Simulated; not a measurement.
# CeB2Ir2: from the start to rest

Aim: in CeB2Ir2, a crystal from a database, its volume scaled a little, relax cell and atoms, then read levels, charges and fields where it ends.

Method: DFT, r2SCAN, no spin polarisation, plane waves, PAW.

**Experimental background.**

Trivalent cerium, carrying a local $4f$ moment, sits in a metallic iridium–boron framework. Rietveld refinement of room-temperature powder X-ray data gives cell edges of 10.6476(4) Å along $a$, 9.3805(4) Å along $b$ and 6.0222(3) Å along $c$, with a cell volume of $601.50(5)$ Å$^3$ [1]. The sample was arc-melted, annealed and single-phase [1]. Thermal expansion and zero-point motion should make this cell slightly larger than a static one, by more than the refinement errors.

The cerium moments order ferromagnetically, with a specific-heat peak at 5.1 K [1]. At 2 K and 5 T the polycrystal reaches about $0.8\,\mu_B$ per Ce [1]; this is an in-field average over grain orientations, not the spontaneous moment of a single domain. A Curie–Weiss fit with a constant term, over 50–300 K, gives an effective moment of $2.50(1)\,\mu_B$, close to that of free Ce$^{3+}$, and a negative Weiss temperature [1].

The orthorhombic crystal field splits the $J = 5/2$ multiplet into three doublets. A Schottky fit to the magnetic specific heat puts the excited doublets at $56.1(3)$ and $140.8(9)$ K [1], or about 4.8 and 12 meV. The specific-heat data end at 60 K [1], so the upper level rests more heavily on the model than its fitting error suggests.

In the ordered state, a fit from 0.4 to 4.5 K with a gapped-magnon term, and the lattice term fixed to that of LaIr$_2$B$_2$, gives a Sommerfeld coefficient of $73(4)$ mJ/mol K$^2$ [1]. Electron–phonon coupling and $4f$ correlations raise this above the bare band value. The thermopower peaks near 150 K at a magnitude of 7 μV/K, small compared with typical cerium-based Kondo systems [1].

Sources

[1] "Ferromagnetic Ordering in CeIr2B2: Transport, magnetization, specific heat and NMR studies" (2012, arXiv:1207.5061)

This is context; the session makes no direct comparison.

### 1 The system as given

Symmetry: Fddd, No. 70, orthorhombic system. The conventional cell has a = 6.049 Å, b = 9.427 Å, c = 10.699 Å, α = 90.00°, β = 90.00°, γ = 90.00°. Ir (site symmetry 2) is surrounded by 4 B at 2.10 to 2.17 Å. B (site symmetry 2) has 4 Ir at 2.10 to 2.17 Å and 3 Ce at 3.04 to 3.15 Å as nearest neighbours. Ce (site symmetry 222) has 10 B at 3.04 to 3.46 Å and 8 Ir at 3.08 to 3.33 Å as nearest neighbours.

Structure file:

```xyz
10
Lattice="0.0000 4.7133 3.0247 5.3495 0.0000 3.0247 5.3495 4.7133 0.0000" Properties=species:S:1:pos:R:3 pbc="T T T"
Ir    5.3030    5.8916    3.7809
Ir    8.0706    5.8916    3.7809
Ir    5.3959    3.5349    2.2686
Ir    2.6283    3.5349    2.2686
B     6.6868    4.2137    3.7809
B     6.6868    7.5695    3.7809
B     4.0121    5.2129    2.2686
B     4.0121    1.8570    2.2686
Ce    1.3374    1.1783    0.7562
Ce    9.3616    8.2482    5.2933
```

The first density is read from a saved solution for the starting cell.

### 2 The walk to rest

input.yaml

```yaml
crystal:
  lattice:
    - [0.0, 4.71326099, 3.02474868]
    - [5.3494683, 0.0, 3.02474868]
    - [5.3494683, 4.71326099, 0.0]
  atoms:
    - { symbol: Ir, position: [0.75434, 0.49566, 0.49566] }
    - { symbol: Ir, position: [0.49566, 0.75434, 0.75434] }
    - { symbol: Ir, position: [0.24566, 0.50434, 0.50434] }
    - { symbol: Ir, position: [0.50434, 0.24566, 0.24566] }
    - { symbol: B, position: [0.447, 0.803, 0.447] }
    - { symbol: B, position: [0.803, 0.447, 0.803] }
    - { symbol: B, position: [0.553, 0.197, 0.553] }
    - { symbol: B, position: [0.197, 0.553, 0.197] }
    - { symbol: Ce, position: [0.125, 0.125, 0.125] }
    - { symbol: Ce, position: [0.875, 0.875, 0.875] }
kpoints:
  mp_grid: { grid: [4, 4, 4], shift: [0, 0, 0] }
magnetization:
  spin_polarized: false
scf:
  occupations: { method: fermi_dirac }
  lower_state_search: "off"
hamiltonian:
  pseudopotentials: { kind: paw }
  xc: r2scan
basis:
  ecutwfc: 500
  fft_grid_basis: typed
relax:
  max_steps: 60
  cell: { p_target: 0.0 }
  f_tol: 0.03
output:
  forces: true
  stress: true
  eigenvalues: true
  bader: true
  populations: true
  elf: true
  write_potential: true
  volumetric_format: npy
  dos:
    e_range: [-12, 8]
    de: 0.05
    projected: { site_lists: { B: [B], Ce: [Ce], Ir: [Ir] } }
  write_density: true
checkpoint:
  read: saved_state
```

Launch:

```bash
> dft run input.yaml --threads 2 --pin off --max-ram 2560MiB --backend cpu --events-out ev --progress --plain --runs-dir out
```

Standard output, cut to the lines that bear on the results:

```text
Warning: RAYON_NUM_THREADS=2 ignored (pool sized by the plan → 2); use --threads N
Ce: projections on atomic orbitals take those of the free atom [Kr 4d10] 4f1 5s2 5p6 5d1 6s2, of charge +0.00 (hamiltonian.pseudopotentials.projection_atoms); the dataset's partial waves leave at most 1.4e-5 of an orbital's norm unspanned inside its sphere
band count auto-derived: 71, from the close of a first SCF at 63 (N_el = 104.0; filled up to band 52; 63 by the electrons, moments and atoms)
[...]
Pseudopotentials: kind: paw
Pseudopotential: Ir, paw, valence charge 17, recommended cutoff 500 eV (meta_gga), Ir.paw
Pseudopotential: B, paw, valence charge 3, recommended cutoff 500 eV (meta_gga), B.paw
Pseudopotential: Ce, paw, valence charge 12, recommended cutoff 500 eV (meta_gga), Ce.paw
Functional definition: r2SCAN
[...]
Crystal: 10 atoms, lattice volume = 152.529 Å³
Basis set: ecut = 500 eV, 3865 PW (Γ), exchange–correlation on 180×180×216 points (64 copies of the dense FFT grid, shifted against one another)
Bands: 63, of which v1, the nominal top of the filled ones, is band 52 counted from 1 (51 counted from 0)
Symmetry: 8 space group operations
Space group: Fddd (ITA 70), of the structure as read, at distance tolerance 5.3e-5 Å
k-points: 18 of 64
[...]
SCF iter   1: F=-61608.485516 eV  HF=-61607.529433 eV  |F-HF|=9.56e-1  |Δ(HF+E_count)|=         —  Δρ=3.09e-2  dr2=9.55e-2  dr2_τ=6.27e-2  ethr=9.53e-5  ⟨swp⟩=2.0  Hψ=5495  notcnv=0
[...]
SCF 1, on 63 bands, converged in 10 iterations: F = -61608.533166 eV; the run's SCF on all bands comes behind
[...]
relax step   1: F+E_penalty+E_count = -61608.53352030 eV  Δ(F+E_penalty+E_count) = +0.000e0 eV  max|allowed force component| = 2.077e-1 eV/Å  Δτ_max = 0.0000 Å  P = -4.658 GPa  Ω = 152.529 Å³  (15 SCF iters, dr2 threshold 1.00e-7 eV, accepted)
[...]
relax step   3: F+E_penalty+E_count = -61608.59380367 eV  Δ(F+E_penalty+E_count) = -4.341e-2 eV  max|allowed force component| = 1.145e-1 eV/Å  Δτ_max = 0.0148 Å  P = -0.173 GPa  Ω = 148.997 Å³  energy of the carried Pulay correction = +1.476e-3 eV  (10 SCF iters, dr2 threshold 1.00e-6 eV, accepted)
[...]
relax step   4: F+E_penalty+E_count = -61608.59609956 eV  Δ(F+E_penalty+E_count) = -2.296e-3 eV  max|allowed force component| = 3.020e-2 eV/Å  Δτ_max = 0.0062 Å  P = -0.189 GPa  Ω = 148.953 Å³  energy of the carried Pulay correction = +1.495e-3 eV  (7 SCF iters, dr2 threshold 8.19e-7 eV, accepted)
[...]
SCF iter   2: F=-61608.595017 eV  HF=-61608.596496 eV  |F-HF|=1.48e-3  |Δ(HF+E_count)|=   4.82e-3  Δρ=1.05e-3  dr2=1.82e-3  dr2_τ=9.04e-5  ethr=2.48e-6  ⟨swp⟩=2.0  Hψ=2168  notcnv=0
```

(Part 1 of 2 ends here.)

Time and hardware: a run of the calculation behind this (10 atoms in its input) took 4.1 min of wall time on 2 threads of Arm Neoverse V1, with a peak memory of 1.1 GiB. The host was shared, and the program was a development build.
